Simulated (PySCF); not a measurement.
# Re(3+): ionisation energy in aug-cc-pVTZ-PP with ECP60

Each state of rhenium is computed at each level; their differences give the ionisation energy. How far do the methods differ?

The numbers are computed with PySCF 2.14.0 (unrestricted determinants in a Gaussian basis, no spin-orbit coupling in the energies), except any that are marked as measured or tabulated.

## 1. What is computed

| Property | Result |
| --- | --- |
| Element | rhenium (Z = 75) |
| Basis | aug-cc-pVTZ-PP with ECP60MDF |
| Hamiltonian | scalar relativity through the core potential |
| State 1 | Re(3+): [Xe] 4f14 5d4, high-spin 5D determinant |
| Needed too, but not shown | Re(2+) [Xe] 4f14 5d5 (6S) |
| Methods | UHF, LDA, PBE, PBE0, r2SCAN, wB97X-V, revPBE, BLYP, TPSS, MP2 |
| Core shells frozen in the correlated runs | valence: 5s2 5p6 (for Re(3+)) |

The outer shells:

Re3+ [Xe] 4f14 5d4
```
[Xe] core
4f [↑↓][↑↓][↑↓][↑↓][↑↓][↑↓][↑↓]
5d [↑ ][↑ ][↑ ][↑ ][  ]
```

The runs were made by one driver on top of PySCF. The scripts below sum up each run's settings (the driver also hands on starting orbitals that pick excited configurations, and frozen orbitals as a list rather than a count), and the logs come from the driver's own runs. The driver starts from symmetry-adapted Hartree-Fock orbitals, holds the occupation by maximum overlap and uses a logarithmic radial grid for functionals, so a plain start would take other cycles.

The integrals over 88 functions and the set-up took 1.7 s of CPU time.

## 2. Re(3+): the ladder of methods

#### UHF

The input, input.py:

```python
from pyscf import gto, scf, dft, mp, cc
import basis_set_exchange as bse
txt = bse.get_basis("aug-cc-pVTZ-PP", elements=["Re"], fmt="nwchem", header=False)
cut = txt.index("\nECP")
mol = gto.M(atom="Re 0 0 0", charge=3, spin=4, symmetry="D2h",
            basis=gto.basis.parse(txt[:cut]),
            ecp={"Re": gto.basis.parse_ecp(txt[cut:])})
mf = scf.UHF(mol)
mf.irrep_nelec = {'Ag': (2, 1), 'B1g': (1, 0), 'B2g': (1, 0), 'B3g': (1, 0), 'B1u': (1, 1), 'B2u': (1, 1), 'B3u': (1, 1)}
mf.kernel()
```

The log of the run:

```text
damping factor = 0
level_shift factor = 0
DIIS = <class 'pyscf.scf.diis.CDIIS'>
diis_start_cycle = 1
diis_space = 10
diis_damp = 0
SCF conv_tol = 1e-09
SCF conv_tol_grad = None
number electrons alpha = 8  beta = 4
cycle= 1 E= -76.0409984795585  delta_E= -0.00444  |g|= 0.0218  |ddm|= 0.0402
cycle= 2 E= -76.041138103888  delta_E= -0.00014  |g|= 0.0045  |ddm|= 0.00744
cycle= 3 E= -76.0411472040856  delta_E= -9.1e-06  |g|= 0.000676  |ddm|= 0.00303
cycle= 4 E= -76.0411486003689  delta_E= -1.4e-06  |g|= 0.000372  |ddm|= 0.00165
cycle= 5 E= -76.0411492200182  delta_E= -6.2e-07  |g|= 6.93e-05  |ddm|= 0.00176
cycle= 6 E= -76.0411492365859  delta_E= -1.66e-08  |g|= 5.21e-06  |ddm|= 0.000322
cycle= 7 E= -76.0411492366261  delta_E= -4.02e-11  |g|= 5.23e-07  |ddm|= 1.51e-05
converged SCF energy = -76.0411492366261  <S^2> = 6.0032626  2S+1 = 5.0013049
```

CPU time 1.2 s on a shared host, the integrals not counted.

The occupied shells:

```
shell  electrons  mean orbital energy (eV)  spread (eV)  rms radius (bohr)
 5s α          1                   -132.28            0               1.12
 5s β          1                   -126.96            0               1.12
 5p α          3                   -90.224        0.937               1.29
 5p β          3                   -82.496        1.537               1.29
 5d α          4                   -40.233        1.351               1.79
```

⟨S²⟩ = 6.003, ⟨L²⟩ = 6.02.

Energies and moments cover only the electrons outside the core potential. Spin-orbit coupling, absent here, splits the open shell strongly.

#### LDA

input.py differs from the last one in:

```diff
@@ -7,3 +7,3 @@
             ecp={"Re": gto.basis.parse_ecp(txt[cut:])})
-mf = scf.UHF(mol)
+mf = dft.UKS(mol, xc="LDA,VWN")
 mf.irrep_nelec = {'Ag': (2, 1), 'B1g': (1, 0), 'B2g': (1, 0), 'B3g': (1, 0), 'B1u': (1, 1), 'B2u': (1, 1), 'B3u': (1, 1)}
```

The log of the run:

```text
damping factor = 0
level_shift factor = 0
DIIS = <class 'pyscf.scf.diis.CDIIS'>
diis_start_cycle = 1
diis_space = 10
diis_damp = 0
SCF conv_tol = 1e-09
SCF conv_tol_grad = None
number electrons alpha = 8  beta = 4
XC functionals = LDA,VWN
    P. A. M. Dirac.,  Math. Proc. Cambridge Philos. Soc. 26, 376 (1930)
    F. Bloch.,  Z. Phys. 57, 545 (1929)
    S. H. Vosko, L. Wilk, and M. Nusair.,  Can. J. Phys. 58, 1200 (1980)
cycle= 1 E= -76.3356204186926  delta_E= -0.00648  |g|= 0.0281  |ddm|= 0.142
cycle= 2 E= -76.3358325471549  delta_E= -0.000212  |g|= 0.0126  |ddm|= 0.034
cycle= 3 E= -76.335881123122  delta_E= -4.86e-05  |g|= 0.000861  |ddm|= 0.0127
cycle= 4 E= -76.3358813388292  delta_E= -2.16e-07  |g|= 5.05e-05  |ddm|= 0.000928
cycle= 5 E= -76.335881339659  delta_E= -8.3e-10  |g|= 2.52e-06  |ddm|= 5.51e-05
converged SCF energy = -76.335881339659  <S^2> = 6.0002534  2S+1 = 5.0001013
```

CPU time 0.66 s on a shared host, the integrals not counted.

#### PBE

input.py differs from the last one in:

```diff
@@ -7,3 +7,3 @@
             ecp={"Re": gto.basis.parse_ecp(txt[cut:])})
-mf = dft.UKS(mol, xc="LDA,VWN")
+mf = dft.UKS(mol, xc="PBE")
 mf.irrep_nelec = {'Ag': (2, 1), 'B1g': (1, 0), 'B2g': (1, 0), 'B3g': (1, 0), 'B1u': (1, 1), 'B2u': (1, 1), 'B3u': (1, 1)}
```

The log of the run:

```text
damping factor = 0
level_shift factor = 0
DIIS = <class 'pyscf.scf.diis.CDIIS'>
diis_start_cycle = 1
diis_space = 10
diis_damp = 0
SCF conv_tol = 1e-09
SCF conv_tol_grad = None
number electrons alpha = 8  beta = 4
XC functionals = PBE
    J. P. Perdew, K. Burke, and M. Ernzerhof.,  Phys. Rev. Lett. 77, 3865 (1996)
    J. P. Perdew, K. Burke, and M. Ernzerhof.,  Phys. Rev. Lett. 78, 1396 (1997)
    J. P. Perdew, K. Burke, and M. Ernzerhof.,  Phys. Rev. Lett. 77, 3865 (1996)
    J. P. Perdew, K. Burke, and M. Ernzerhof.,  Phys. Rev. Lett. 78, 1396 (1997)
cycle= 1 E= -76.5556957845579  delta_E= -0.00556  |g|= 0.0173  |ddm|= 0.104
cycle= 2 E= -76.555777069999  delta_E= -8.13e-05  |g|= 0.00422  |ddm|= 0.0216
cycle= 3 E= -76.5557818948873  delta_E= -4.82e-06  |g|= 0.000254  |ddm|= 0.0035
cycle= 4 E= -76.5557819136262  delta_E= -1.87e-08  |g|= 8.89e-05  |ddm|= 0.000333
cycle= 5 E= -76.5557819161262  delta_E= -2.5e-09  |g|= 2.27e-06  |ddm|= 9.28e-05
cycle= 6 E= -76.5557819161281  delta_E= -1.89e-12  |g|= 7.54e-08  |ddm|= 2.12e-06
converged SCF energy = -76.5557819161281  <S^2> = 6.0007022  2S+1 = 5.0002809
```

It used 1.2 s of CPU time after the integrals (shared host).

#### PBE0

input.py differs from the last one in:

```diff
@@ -7,3 +7,3 @@
             ecp={"Re": gto.basis.parse_ecp(txt[cut:])})
-mf = dft.UKS(mol, xc="PBE")
+mf = dft.UKS(mol, xc="PBE0")
 mf.irrep_nelec = {'Ag': (2, 1), 'B1g': (1, 0), 'B2g': (1, 0), 'B3g': (1, 0), 'B1u': (1, 1), 'B2u': (1, 1), 'B3u': (1, 1)}
```

The log of the run:

```text
damping factor = 0
level_shift factor = 0
DIIS = <class 'pyscf.scf.diis.CDIIS'>
diis_start_cycle = 1
diis_space = 10
diis_damp = 0
SCF conv_tol = 1e-09
SCF conv_tol_grad = None
number electrons alpha = 8  beta = 4
XC functionals = PBE0
    C. Adamo and V. Barone.,  J. Chem. Phys. 110, 6158 (1999)
    M. Ernzerhof and G. E. Scuseria.,  J. Chem. Phys. 110, 5029 (1999)
cycle= 1 E= -76.5378785998142  delta_E= -0.00389  |g|= 0.0125  |ddm|= 0.0631
cycle= 2 E= -76.5379214094656  delta_E= -4.28e-05  |g|= 0.00227  |ddm|= 0.0126
cycle= 3 E= -76.5379228194165  delta_E= -1.41e-06  |g|= 0.000407  |ddm|= 0.00268
cycle= 4 E= -76.5379228774892  delta_E= -5.81e-08  |g|= 7.23e-05  |ddm|= 0.000584
cycle= 5 E= -76.5379228806317  delta_E= -3.14e-09  |g|= 1.07e-05  |ddm|= 0.000101
cycle= 6 E= -76.5379228810507  delta_E= -4.19e-10  |g|= 1.81e-06  |ddm|= 4.9e-05
converged SCF energy = -76.5379228810507  <S^2> = 6.0011075  2S+1 = 5.000443
```

CPU time 2 s on a shared host, the integrals not counted.

#### r2SCAN

input.py differs from the last one in:

```diff
@@ -7,3 +7,3 @@
             ecp={"Re": gto.basis.parse_ecp(txt[cut:])})
-mf = dft.UKS(mol, xc="PBE0")
+mf = dft.UKS(mol, xc="R2SCAN")
 mf.irrep_nelec = {'Ag': (2, 1), 'B1g': (1, 0), 'B2g': (1, 0), 'B3g': (1, 0), 'B1u': (1, 1), 'B2u': (1, 1), 'B3u': (1, 1)}
```

The log of the run:

```text
damping factor = 0
level_shift factor = 0
DIIS = <class 'pyscf.scf.diis.CDIIS'>
diis_start_cycle = 1
diis_space = 10
diis_damp = 0
SCF conv_tol = 1e-09
SCF conv_tol_grad = None
number electrons alpha = 8  beta = 4
XC functionals = R2SCAN
    J. W. Furness, A. D. Kaplan, J. Ning, J. P. Perdew, and J. Sun.,  J. Phys. Chem. Lett. 11, 8208-8215 (2020)
    J. W. Furness, A. D. Kaplan, J. Ning, J. P. Perdew, and J. Sun.,  J. Phys. Chem. Lett. 11, 9248-9248 (2020)
    J. W. Furness, A. D. Kaplan, J. Ning, J. P. Perdew, and J. Sun.,  J. Phys. Chem. Lett. 11, 8208-8215 (2020)
    J. W. Furness, A. D. Kaplan, J. Ning, J. P. Perdew, and J. Sun.,  J. Phys. Chem. Lett. 11, 9248-9248 (2020)
cycle= 1 E= -76.5807876041084  delta_E= -0.00407  |g|= 0.0166  |ddm|= 0.0687
cycle= 2 E= -76.5808666844128  delta_E= -7.91e-05  |g|= 0.00528  |ddm|= 0.0235
cycle= 3 E= -76.5808746268005  delta_E= -7.94e-06  |g|= 0.000583  |ddm|= 0.00655
cycle= 4 E= -76.5808747452314  delta_E= -1.18e-07  |g|= 8.71e-05  |ddm|= 0.000727
cycle= 5 E= -76.5808747497862  delta_E= -4.55e-09  |g|= 9.95e-06  |ddm|= 0.000163
cycle= 6 E= -76.5808747498764  delta_E= -9.02e-11  |g|= 2.19e-07  |ddm|= 2.55e-05
converged SCF energy = -76.5808747498764  <S^2> = 6.0014961  2S+1 = 5.0005984
```

CPU time 2.8 s on a shared host, the integrals not counted.

#### wB97X-V

input.py differs from the last one in:

```diff
@@ -7,3 +7,3 @@
             ecp={"Re": gto.basis.parse_ecp(txt[cut:])})
-mf = dft.UKS(mol, xc="R2SCAN")
+mf = dft.UKS(mol, xc="WB97X_V")
 mf.irrep_nelec = {'Ag': (2, 1), 'B1g': (1, 0), 'B2g': (1, 0), 'B3g': (1, 0), 'B1u': (1, 1), 'B2u': (1, 1), 'B3u': (1, 1)}
```

The log of the run:

```text
damping factor = 0
level_shift factor = 0
DIIS = <class 'pyscf.scf.diis.CDIIS'>
diis_start_cycle = 1
diis_space = 10
diis_damp = 0
SCF conv_tol = 1e-09
SCF conv_tol_grad = None
number electrons alpha = 8  beta = 4
XC functionals = WB97X_V
    N. Mardirossian and M. Head-Gordon.,  Phys. Chem. Chem. Phys. 16, 9904-9924 (2014)
NLC functional = WB97X_V
cycle= 1 E= -76.5125920645282  delta_E= -0.00389  |g|= 0.0138  |ddm|= 0.107
cycle= 2 E= -76.5126647597825  delta_E= -7.27e-05  |g|= 0.00292  |ddm|= 0.019
cycle= 3 E= -76.5126696063629  delta_E= -4.85e-06  |g|= 0.000785  |ddm|= 0.00446
cycle= 4 E= -76.5126709097942  delta_E= -1.3e-06  |g|= 0.000376  |ddm|= 0.00168
cycle= 5 E= -76.5126715947363  delta_E= -6.85e-07  |g|= 0.000145  |ddm|= 0.00153
cycle= 6 E= -76.5126717153252  delta_E= -1.21e-07  |g|= 9.46e-06  |ddm|= 0.000924
cycle= 7 E= -76.5126717155922  delta_E= -2.67e-10  |g|= 5.47e-07  |ddm|= 4.35e-05
converged SCF energy = -76.5126717155922  <S^2> = 6.0007225  2S+1 = 5.000289
```

It used 4 s of CPU time after the integrals (shared host).

#### revPBE

input.py differs from the last one in:

```diff
@@ -7,3 +7,3 @@
             ecp={"Re": gto.basis.parse_ecp(txt[cut:])})
-mf = dft.UKS(mol, xc="WB97X_V")
+mf = dft.UKS(mol, xc="PBE_R,PBE")
 mf.irrep_nelec = {'Ag': (2, 1), 'B1g': (1, 0), 'B2g': (1, 0), 'B3g': (1, 0), 'B1u': (1, 1), 'B2u': (1, 1), 'B3u': (1, 1)}
```

The log of the run:

```text
damping factor = 0
level_shift factor = 0
DIIS = <class 'pyscf.scf.diis.CDIIS'>
diis_start_cycle = 1
diis_space = 10
diis_damp = 0
SCF conv_tol = 1e-09
SCF conv_tol_grad = None
number electrons alpha = 8  beta = 4
XC functionals = PBE_R,PBE
    Y. Zhang and W. Yang.,  Phys. Rev. Lett. 80, 890 (1998)
    J. P. Perdew, K. Burke, and M. Ernzerhof.,  Phys. Rev. Lett. 77, 3865 (1996)
    J. P. Perdew, K. Burke, and M. Ernzerhof.,  Phys. Rev. Lett. 78, 1396 (1997)
cycle= 1 E= -76.6078969739806  delta_E= -0.00549  |g|= 0.0187  |ddm|= 0.107
cycle= 2 E= -76.6079867636337  delta_E= -8.98e-05  |g|= 0.00552  |ddm|= 0.0251
cycle= 3 E= -76.6079952040665  delta_E= -8.44e-06  |g|= 0.00066  |ddm|= 0.00579
cycle= 4 E= -76.6079953429904  delta_E= -1.39e-07  |g|= 4.51e-05  |ddm|= 0.000668
cycle= 5 E= -76.6079953437101  delta_E= -7.2e-10  |g|= 2.63e-06  |ddm|= 6.23e-05
converged SCF energy = -76.6079953437101  <S^2> = 6.0008359  2S+1 = 5.0003344
```

CPU time 0.98 s on a shared host, the integrals not counted.

#### BLYP

input.py differs from the last one in:

```diff
@@ -7,3 +7,3 @@
             ecp={"Re": gto.basis.parse_ecp(txt[cut:])})
-mf = dft.UKS(mol, xc="PBE_R,PBE")
+mf = dft.UKS(mol, xc="BLYP")
 mf.irrep_nelec = {'Ag': (2, 1), 'B1g': (1, 0), 'B2g': (1, 0), 'B3g': (1, 0), 'B1u': (1, 1), 'B2u': (1, 1), 'B3u': (1, 1)}
```

The log of the run:

```text
damping factor = 0
level_shift factor = 0
DIIS = <class 'pyscf.scf.diis.CDIIS'>
diis_start_cycle = 1
diis_space = 10
diis_damp = 0
SCF conv_tol = 1e-09
SCF conv_tol_grad = None
number electrons alpha = 8  beta = 4
XC functionals = BLYP
    A. D. Becke.,  Phys. Rev. A 38, 3098 (1988)
    C. Lee, W. Yang, and R. G. Parr.,  Phys. Rev. B 37, 785 (1988)
    B. Miehlich, A. Savin, H. Stoll, and H. Preuss.,  Chem. Phys. Lett. 157, 200 (1989)
cycle= 1 E= -76.5157327017558  delta_E= -0.00663  |g|= 0.0185  |ddm|= 0.185
cycle= 2 E= -76.5158263906997  delta_E= -9.37e-05  |g|= 0.00475  |ddm|= 0.0275
cycle= 3 E= -76.5158327490858  delta_E= -6.36e-06  |g|= 0.00043  |ddm|= 0.00438
cycle= 4 E= -76.5158328054411  delta_E= -5.64e-08  |g|= 0.000102  |ddm|= 0.000515
cycle= 5 E= -76.5158328086486  delta_E= -3.21e-09  |g|= 2.88e-06  |ddm|= 0.000102
cycle= 6 E= -76.5158328086518  delta_E= -3.15e-12  |g|= 1.2e-07  |ddm|= 3.13e-06
converged SCF energy = -76.5158328086518  <S^2> = 6.0004048  2S+1 = 5.0001619
```

CPU time 1.2 s on a shared host, the integrals not counted.

#### TPSS

input.py differs from the last one in:

```diff
@@ -7,3 +7,3 @@
             ecp={"Re": gto.basis.parse_ecp(txt[cut:])})
-mf = dft.UKS(mol, xc="BLYP")
+mf = dft.UKS(mol, xc="TPSS")
 mf.irrep_nelec = {'Ag': (2, 1), 'B1g': (1, 0), 'B2g': (1, 0), 'B3g': (1, 0), 'B1u': (1, 1), 'B2u': (1, 1), 'B3u': (1, 1)}
```

The log of the run:

```text
damping factor = 0
level_shift factor = 0
DIIS = <class 'pyscf.scf.diis.CDIIS'>
diis_start_cycle = 1
diis_space = 10
diis_damp = 0
SCF conv_tol = 1e-09
SCF conv_tol_grad = None
number electrons alpha = 8  beta = 4
XC functionals = TPSS
    J. Tao, J. P. Perdew, V. N. Staroverov, and G. E. Scuseria.,  Phys. Rev. Lett. 91, 146401 (2003)
    J. P. Perdew, J. Tao, V. N. Staroverov, and G. E. Scuseria.,  J. Chem. Phys. 120, 6898 (2004)
    J. Tao, J. P. Perdew, V. N. Staroverov, and G. E. Scuseria.,  Phys. Rev. Lett. 91, 146401 (2003)
    J. P. Perdew, J. Tao, V. N. Staroverov, and G. E. Scuseria.,  J. Chem. Phys. 120, 6898 (2004)
cycle= 1 E= -76.5363937880926  delta_E= -0.00458  |g|= 0.0162  |ddm|= 0.0763
cycle= 2 E= -76.5364630569033  delta_E= -6.93e-05  |g|= 0.00416  |ddm|= 0.019
cycle= 3 E= -76.5364676497187  delta_E= -4.59e-06  |g|= 0.000497  |ddm|= 0.00403
cycle= 4 E= -76.5364677249312  delta_E= -7.52e-08  |g|= 8.63e-05  |ddm|= 0.000597
cycle= 5 E= -76.5364677274322  delta_E= -2.5e-09  |g|= 1.99e-06  |ddm|= 0.000101
cycle= 6 E= -76.5364677274339  delta_E= -1.73e-12  |g|= 1.77e-07  |ddm|= 3.83e-06
converged SCF energy = -76.5364677274339  <S^2> = 6.0008609  2S+1 = 5.0003443
```

CPU time 2.7 s on a shared host, the integrals not counted.

## 3. Re(3+), continued

#### MP2 (valence)

Changes to input.py since step 2:

```diff
@@ -7,4 +7,5 @@
             ecp={"Re": gto.basis.parse_ecp(txt[cut:])})
-mf = dft.UKS(mol, xc="TPSS")
+mf = scf.UHF(mol)
 mf.irrep_nelec = {'Ag': (2, 1), 'B1g': (1, 0), 'B2g': (1, 0), 'B3g': (1, 0), 'B1u': (1, 1), 'B2u': (1, 1), 'B3u': (1, 1)}
 mf.kernel()
+mp.UMP2(mf, frozen=4).kernel()
```

The driver printed no log here.

It used 0.11 s of CPU time after the integrals (shared host).

With 4 electrons correlated, the MP2 correlation energy is -0.03176 hartree (-0.03176 same spin, 0.00000 opposite spin); the SCS form gives -0.01059. Largest pairs of shells: 5d-5d -0.0318.

Radial density 4πr²ρ of Re(3+) at UHF, the electrons outside the core potential:

```csv
r (bohr),density,spin density
0.138,1.02e-05,0.000
0.232,0.000524,0.000
0.391,0.0656,0.004
0.657,3.72,0.238
1.11,11.7,2.456
1.86,3.70,2.194
3.13,0.251,0.236
5.26,0.00151,0.002
```

## 4. The energy differences

Ionisation energy: Re(2+) [Xe] 4f14 5d5 (6S) → Re(3+) [Xe] 4f14 5d4 (5D).

| method | value (eV) | less the reference (eV) |
| --- | --- | --- |
| UHF | 27.243 | +0.243 |
| LDA | 28.563 | +1.563 |
| PBE | 28.390 | +1.390 |
| PBE0 | 28.321 | +1.321 |
| r2SCAN | 28.357 | +1.357 |
| wB97X-V | 27.868 | +0.868 |
| revPBE | 28.328 | +1.328 |
| BLYP | 28.052 | +1.052 |
| TPSS | 28.130 | +1.130 |
| MP2 (valence) | 27.830 | +0.830 |
| SCS-MP2 (valence) | 27.439 | +0.439 |

Reference: 27 ± 1.6 eV (theoretical estimate listed by NIST; NIST Atomic Spectra Database, ionization energies). The reference lies between the lowest fine-structure levels, while these numbers refer to the centres of the terms. Errors of the correlated levels include the incompleteness of this basis.

The differences also use runs on Re(2+) [Xe] 4f14 5d5 (6S), which are not shown here.

## 5. Results

| quantity | value |
| --- | --- |
| ionisation energy, Re(2+) | UHF 27.243, MP2 (valence) 27.830 eV; reference 27 ± 1.6 |

What this shows: The methods span 1.320 eV, from UHF (27.243) to LDA (28.563). The reference is uncertain or not like for like (spin-orbit coupling or other relativistic terms), so no ranking of close methods is drawn. The basis is finite, and no extrapolation was made.
